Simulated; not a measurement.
# CH3BO2Zn: a spread of methods and bases

Aim: run CH3BO2Zn under a spread of inputs, and see what each costs and gives.

Program: an electronic-structure code, Gaussian basis. Level of theory: the settings change from run to run. These are calculated values, not measurements.

### 1 The geometry

The geometry comes from an earlier relaxation with PBE0-D4 in a triple-zeta def2 set; it is a stationary point, not always the lowest conformer.

8 atoms, charge 0, spin multiplicity 1.

Atoms are counted from 1 here; the program's logs count them from 0.

Bond lengths: O1–B2 1.346 Å, O1–H6 0.958 Å, B2–O3 1.362 Å, B2–Zn5 2.125 Å, O3–C4 1.442 Å, C4–Zn5 2.058 Å, C4–H7 1.089 Å, C4–H8 1.089 Å. Angles: B2–O1–H6 112.2°, O1–B2–O3 121.7°, O1–B2–Zn5 155.3°, O3–B2–Zn5 83.0°, B2–O3–C4 121.6°, O3–C4–Zn5 83.8°, O3–C4–H7 108.8°, O3–C4–H8 108.8°, Zn5–C4–H7 119.8°, Zn5–C4–H8 119.9°, H7–C4–H8 111.0°, B2–Zn5–C4 71.6°.

### 2 wB97X/def2-TZVP

Options: atoms shaken by 0.03 Å, a point charge of 2.00 e beside it, high accuracy.

The input, in.yaml:

```yaml
crystal:
  periodic: [false, false, false]
  atoms:
    - {symbol: O, position_ang: [-0.168611, 1.537264, 1.644959]}
    - {symbol: B, position_ang: [-0.147380, 0.802559, 0.485991]}
    - {symbol: O, position_ang: [0.155091, -0.500991, 0.432539]}
    - {symbol: C, position_ang: [0.186670, -1.208359, -0.765678]}
    - {symbol: Zn, position_ang: [-0.178073, 0.573336, -1.662062]}
    - {symbol: H, position_ang: [-0.362950, 2.453786, 1.458020]}
    - {symbol: H, position_ang: [-0.589612, -2.010819, -0.809136]}
    - {symbol: H, position_ang: [1.199780, -1.748539, -0.862788]}
basis:
  gaussian: {orbitals: def2-TZVP, point_charges: [{charge: 2.00, position_ang: [5.412, 0.000, -0.912]}]}
hamiltonian: {xc: {name: wB97X}}
accuracy: high
output: {forces: true}
```

Command:

```bash
> dft run in.yaml --threads 4 --pin off --events-out ev --progress --plain --max-ram 10444MiB
```

The log of the run (excerpt; [...] marks lines left out):

```text
Functional definition: wB97X
  name "wB97X"
  cite "Chai & Head-Gordon, J. Chem. Phys. 128, 084106 (2008) doi:10.1063/1.2834918"
  cite "Becke, J. Chem. Phys. 107, 8554 (1997) doi:10.1063/1.475007"
[...]
  # The coefficients of nought are those of the uniform gas.
[...]
      + exact_x_lr(omega)
[...]
      + integral(e_c_pw_opposite_spin*poly(b97_u_opposite, 1, cos1, cos2, cos3, cos4))
3442 factors; integrals over basis functions are off by at most 1.1e-8 eV
451 factors; integrals over basis functions are off by at most 2.5e-9 eV
[...]
mean field -54278.13352655 eV, -1994.6846160605 hartree, gradient 7.6e-8 eV, S^2 0.000000; 0 other end points of the search recorded, 0 dependent functions left out
[...]
reference -54278.13352290 eV, -1994.6846159262 hartree; 30, 30 occupied and 160, 160 virtual orbitals, 3442 factors
Total energy: -54278.13352290 eV, -1994.6846159262 hartree
Atom 0 at    -0.168611     1.537264     1.644959 Å, force     0.112411    -0.952862    -1.103078 eV/Å
Atom 1 at    -0.147380     0.802559     0.485991 Å, force     0.039272     1.863939     0.667359 eV/Å
Atom 2 at     0.155091    -0.500991     0.432539 Å, force     0.083418    -0.429080     1.290433 eV/Å
Atom 3 at     0.186670    -1.208359    -0.765678 Å, force     1.168421    -2.495604    -1.528635 eV/Å
Atom 4 at    -0.178073     0.573336    -1.662062 Å, force    -0.305746     0.332096     0.125960 eV/Å
Atom 5 at    -0.362950     2.453786     1.458020 Å, force    -0.154933     0.264515     0.111381 eV/Å
Atom 6 at    -0.589612    -2.010819    -0.809136 Å, force     0.507242     0.736486     0.183239 eV/Å
Atom 7 at     1.199780    -1.748539    -0.862788 Å, force    -1.278156     0.720988     0.172294 eV/Å
Dipole moment:    -0.581195     0.371458    -0.494855 e Å
```

Run time: 17 s. Hardware: 4 threads of Intel Xeon Platinum 8488C, shared host; peak memory 1.4 GiB.

Largest force 3.151 eV/Å, dipole 4.08 D.

### 3 PBE/STO-3G

Set apart from the defaults: unrestricted orbitals, atoms shaken by 0.03 Å, high accuracy.

The input, in.yaml:

```yaml
crystal:
  periodic: [false, false, false]
  atoms:
    - {symbol: O, position_ang: [-0.195363, 1.488901, 1.665094]}
    - {symbol: B, position_ang: [-0.056216, 0.828182, 0.480611]}
    - {symbol: O, position_ang: [0.131924, -0.476237, 0.422810]}
    - {symbol: C, position_ang: [0.209294, -1.208633, -0.754640]}
    - {symbol: Zn, position_ang: [-0.209998, 0.617627, -1.621468]}
    - {symbol: H, position_ang: [-0.411866, 2.473515, 1.502087]}
    - {symbol: H, position_ang: [-0.592599, -1.953271, -0.747293]}
    - {symbol: H, position_ang: [1.209139, -1.683212, -0.852429]}
basis:
  gaussian: {orbitals: STO-3G}
magnetization: {spin_polarized: true, initial_magnetization: 0}
hamiltonian: {xc: {name: PBE}}
accuracy: high
output: {forces: true}
```

Same command.

The log of the run (excerpt; [...] marks lines left out):

```text
Functional definition: PBE
  name "PBE"
  cite "Perdew, Burke & Ernzerhof, Phys. Rev. Lett. 77, 3865 (1996) doi:10.1103/PhysRevLett.77.3865"
  parent pbe
[...]
760 factors; integrals over basis functions are off by at most 1.7e-8 eV
[...]
mean field -53618.30614189 eV, -1970.4364069212 hartree, gradient 2.6e-8 eV, S^2 1.672250; 10 other end points of the search recorded, 0 dependent functions left out
[...]
reference -53618.30614433 eV, -1970.4364070107 hartree; 30, 30 occupied and 11, 11 virtual orbitals, 760 factors
Total energy: -53618.30614433 eV, -1970.4364070107 hartree
Atom 0 at    -0.195363     1.488901     1.665094 Å, force     0.077204     0.133706     0.797543 eV/Å
Atom 1 at    -0.056216     0.828182     0.480611 Å, force    -0.999466     2.832814    -3.617789 eV/Å
Atom 2 at     0.131924    -0.476237     0.422810 Å, force     0.909777    -2.873630     5.449715 eV/Å
Atom 3 at     0.209294    -1.208633    -0.754640 Å, force    -0.089092     1.128066    -3.478812 eV/Å
Atom 4 at    -0.209998     0.617627    -1.621468 Å, force     0.387177    -0.271058     1.351206 eV/Å
Atom 5 at    -0.411866     2.473515     1.502087 Å, force     0.055652    -0.022602    -0.215097 eV/Å
Atom 6 at    -0.592599    -1.953271    -0.747293 Å, force    -0.391382    -0.778070    -0.171566 eV/Å
Atom 7 at     1.209139    -1.683212    -0.852429 Å, force     0.050129    -0.149227    -0.115201 eV/Å
Dipole moment:    -0.022353     0.184805     0.117796 e Å
```

Wall time 18 s (4 threads of Intel Xeon Platinum 8488C, shared host).

Largest force 6.228 eV/Å, dipole 1.06 D, ⟨S²⟩ 1.672. The spin excess of 1.67 shows a contaminated determinant.

### 4 PBE/aug-cc-pVDZ

Options: atoms shaken by 0.08 Å, high accuracy.

The input, in.yaml:

```yaml
crystal:
  periodic: [false, false, false]
  atoms:
    - {symbol: O, position_ang: [-0.122917, 1.597531, 1.724640]}
    - {symbol: B, position_ang: [-0.053769, 0.772168, 0.618480]}
    - {symbol: O, position_ang: [0.028573, -0.465391, 0.457900]}
    - {symbol: C, position_ang: [0.325439, -1.172541, -0.729849]}
    - {symbol: Zn, position_ang: [-0.201446, 0.607264, -1.461378]}
    - {symbol: H, position_ang: [-0.334171, 2.459977, 1.365316]}
    - {symbol: H, position_ang: [-0.652184, -1.922877, -0.812991]}
    - {symbol: H, position_ang: [1.296695, -1.633435, -0.985816]}
basis:
  gaussian: {orbitals: aug-cc-pVDZ}
hamiltonian: {xc: {name: PBE}}
accuracy: high
output: {forces: true}
```

The command is unchanged.

The log of the run (excerpt; [...] marks lines left out):

```text
Functional definition: PBE
  name "PBE"
  cite "Perdew, Burke & Ernzerhof, Phys. Rev. Lett. 77, 3865 (1996) doi:10.1103/PhysRevLett.77.3865"
  parent pbe
[...]
3554 factors; integrals over basis functions are off by at most 4.2e-9 eV
[...]
mean field -54263.06347105 eV, -1994.1308017358 hartree, gradient 6.7e-8 eV, S^2 0.000000; 0 other end points of the search recorded, 0 dependent functions left out
[...]
reference -54263.06347883 eV, -1994.1308020215 hartree; 30, 30 occupied and 148, 148 virtual orbitals, 3554 factors
Total energy: -54263.06347883 eV, -1994.1308020215 hartree
Atom 0 at    -0.122917     1.597531     1.724640 Å, force     0.218323    -1.424753     0.006190 eV/Å
Atom 1 at    -0.053769     0.772168     0.618480 Å, force    -0.830039     6.559672     0.505759 eV/Å
Atom 2 at     0.028573    -0.465391     0.457900 Å, force     1.866731    -5.819521     2.011162 eV/Å
Atom 3 at     0.325439    -1.172541    -0.729849 Å, force    -3.801721    -2.723913    -1.993203 eV/Å
Atom 4 at    -0.201446     0.607264    -1.461378 Å, force    -0.053339     1.283973    -1.487221 eV/Å
Atom 5 at    -0.334171     2.459977     1.365316 Å, force    -0.139595     0.791333    -0.080769 eV/Å
Atom 6 at    -0.652184    -1.922877    -0.812991 Å, force     2.699052     1.185614    -0.047288 eV/Å
Atom 7 at     1.296695    -1.633435    -0.985816 Å, force     0.040588     0.147596     1.085370 eV/Å
Dipole moment:    -0.029184     0.113797    -0.281437 e Å
```

It took 9 s on 4 threads of Intel Xeon Platinum 8488C, shared host; peak memory 0.9 GiB.

Largest force 6.631 eV/Å, dipole 1.46 D.

### 5 wB97/cc-pVTZ

The input, in.yaml:

```yaml
crystal:
  periodic: [false, false, false]
  atoms:
    - {symbol: O, position_ang: [-0.192699, 1.527594, 1.633047]}
    - {symbol: B, position_ang: [-0.126461, 0.839449, 0.478505]}
    - {symbol: O, position_ang: [0.112425, -0.501343, 0.458074]}
    - {symbol: C, position_ang: [0.182929, -1.236990, -0.780367]}
    - {symbol: Zn, position_ang: [-0.187454, 0.599165, -1.631943]}
    - {symbol: H, position_ang: [-0.366812, 2.458990, 1.490259]}
    - {symbol: H, position_ang: [-0.593619, -2.000977, -0.780478]}
    - {symbol: H, position_ang: [1.171701, -1.685887, -0.867096]}
basis:
  gaussian: {orbitals: cc-pVTZ}
hamiltonian: {xc: {name: wB97}}
```

Same command.

The log of the run (excerpt; [...] marks lines left out):

```text
Functional definition: wB97
  name "wB97"
  cite "Chai & Head-Gordon, J. Chem. Phys. 128, 084106 (2008) doi:10.1063/1.2834918"
  cite "Becke, J. Chem. Phys. 107, 8554 (1997) doi:10.1063/1.475007"
[...]
  # The coefficients of nought are those of the uniform gas.
[...]
      + integral(e_c_pw_opposite_spin*poly(b97_u_opposite, 1, cos1, cos2, cos3, cos4))
1400 factors; their error is unknown
341 factors; integrals over basis functions are off by at most 3.9e-5 eV
[...]
mean field -54282.19058455 eV, -1994.8337101921 hartree, gradient 6.2e-5 eV, S^2 0.000000; 0 other end points of the search recorded, 0 dependent functions left out
reference -54282.19057236 eV, -1994.8337097441 hartree; 30, 30 occupied and 200, 200 virtual orbitals, 1400 factors
Total energy: -54282.19057236 eV, -1994.8337097441 hartree
```

Run time: 3.6 s. Hardware: 4 threads of Intel Xeon Platinum 8488C, shared host; peak memory 0.49 GiB.

### 6 BLYP/cc-pVTZ

Options: atoms shaken by 0.15 Å, D3(BJ) dispersion.

The input, in.yaml:

```yaml
crystal:
  periodic: [false, false, false]
  atoms:
    - {symbol: O, position_ang: [-0.293143, 1.813311, 1.575539]}
    - {symbol: B, position_ang: [-0.030858, 0.677750, 0.333715]}
    - {symbol: O, position_ang: [0.278163, -0.293805, 0.877006]}
    - {symbol: C, position_ang: [0.037942, -1.181215, -0.685185]}
    - {symbol: Zn, position_ang: [-0.148637, 0.747020, -1.652393]}
    - {symbol: H, position_ang: [-0.156737, 2.641565, 1.338147]}
    - {symbol: H, position_ang: [-1.049817, -1.985049, -0.902756]}
    - {symbol: H, position_ang: [1.285443, -1.669166, -0.784286]}
basis:
  gaussian: {orbitals: cc-pVTZ}
hamiltonian: {xc: {name: BLYP}, dispersion: d3bj}
output: {forces: true}
```

Launched as before.

The log of the run (excerpt; [...] marks lines left out):

```text
Functional definition: BLYP
  name "BLYP"
  cite "Becke, Phys. Rev. A 38, 3098 (1988) doi:10.1103/PhysRevA.38.3098"
  cite "Lee, Yang & Parr, Phys. Rev. B 37, 785 (1988) doi:10.1103/PhysRevB.37.785"
[...]
1400 factors; their error is unknown
[...]
mean field -54275.10714678 eV, -1994.5733986553 hartree, gradient 4.9e-5 eV, S^2 0.000000; 1 other end points of the search recorded, 0 dependent functions left out
[...]
reference -54275.10750297 eV, -1994.5734117448 hartree; 30, 30 occupied and 200, 200 virtual orbitals, 1400 factors
Total energy: -54275.45194121 eV, -1994.5860696169 hartree
Atom 0 at    -0.293143     1.813311     1.575539 Å, force    -0.806681    -7.975184    -0.533842 eV/Å
Atom 1 at    -0.030858     0.677750     0.333715 Å, force    -3.428882    14.310661     0.240038 eV/Å
Atom 2 at     0.278163    -0.293805     0.877006 Å, force     2.435342   -12.376123     2.922229 eV/Å
Atom 3 at     0.037942    -1.181215    -0.685185 Å, force     1.401284    -2.711084    -1.982216 eV/Å
Atom 4 at    -0.148637     0.747020    -1.652393 Å, force     0.002918    -0.057873    -0.669515 eV/Å
Atom 5 at    -0.156737     2.641565     1.338147 Å, force     0.992194     6.433159    -2.257194 eV/Å
Atom 6 at    -1.049817    -1.985049    -0.902756 Å, force     3.234477     1.698654     1.757312 eV/Å
Atom 7 at     1.285443    -1.669166    -0.784286 Å, force    -3.830651     0.677790     0.523188 eV/Å
Dipole moment:     0.005993    -0.022104    -0.997456 e Å
```

It took 1.9 s on 4 threads of Intel Xeon Platinum 8488C, shared host; peak memory 0.33 GiB.

Largest force 14.718 eV/Å, dipole 4.79 D.

(Part 1 of 2 ends here.)
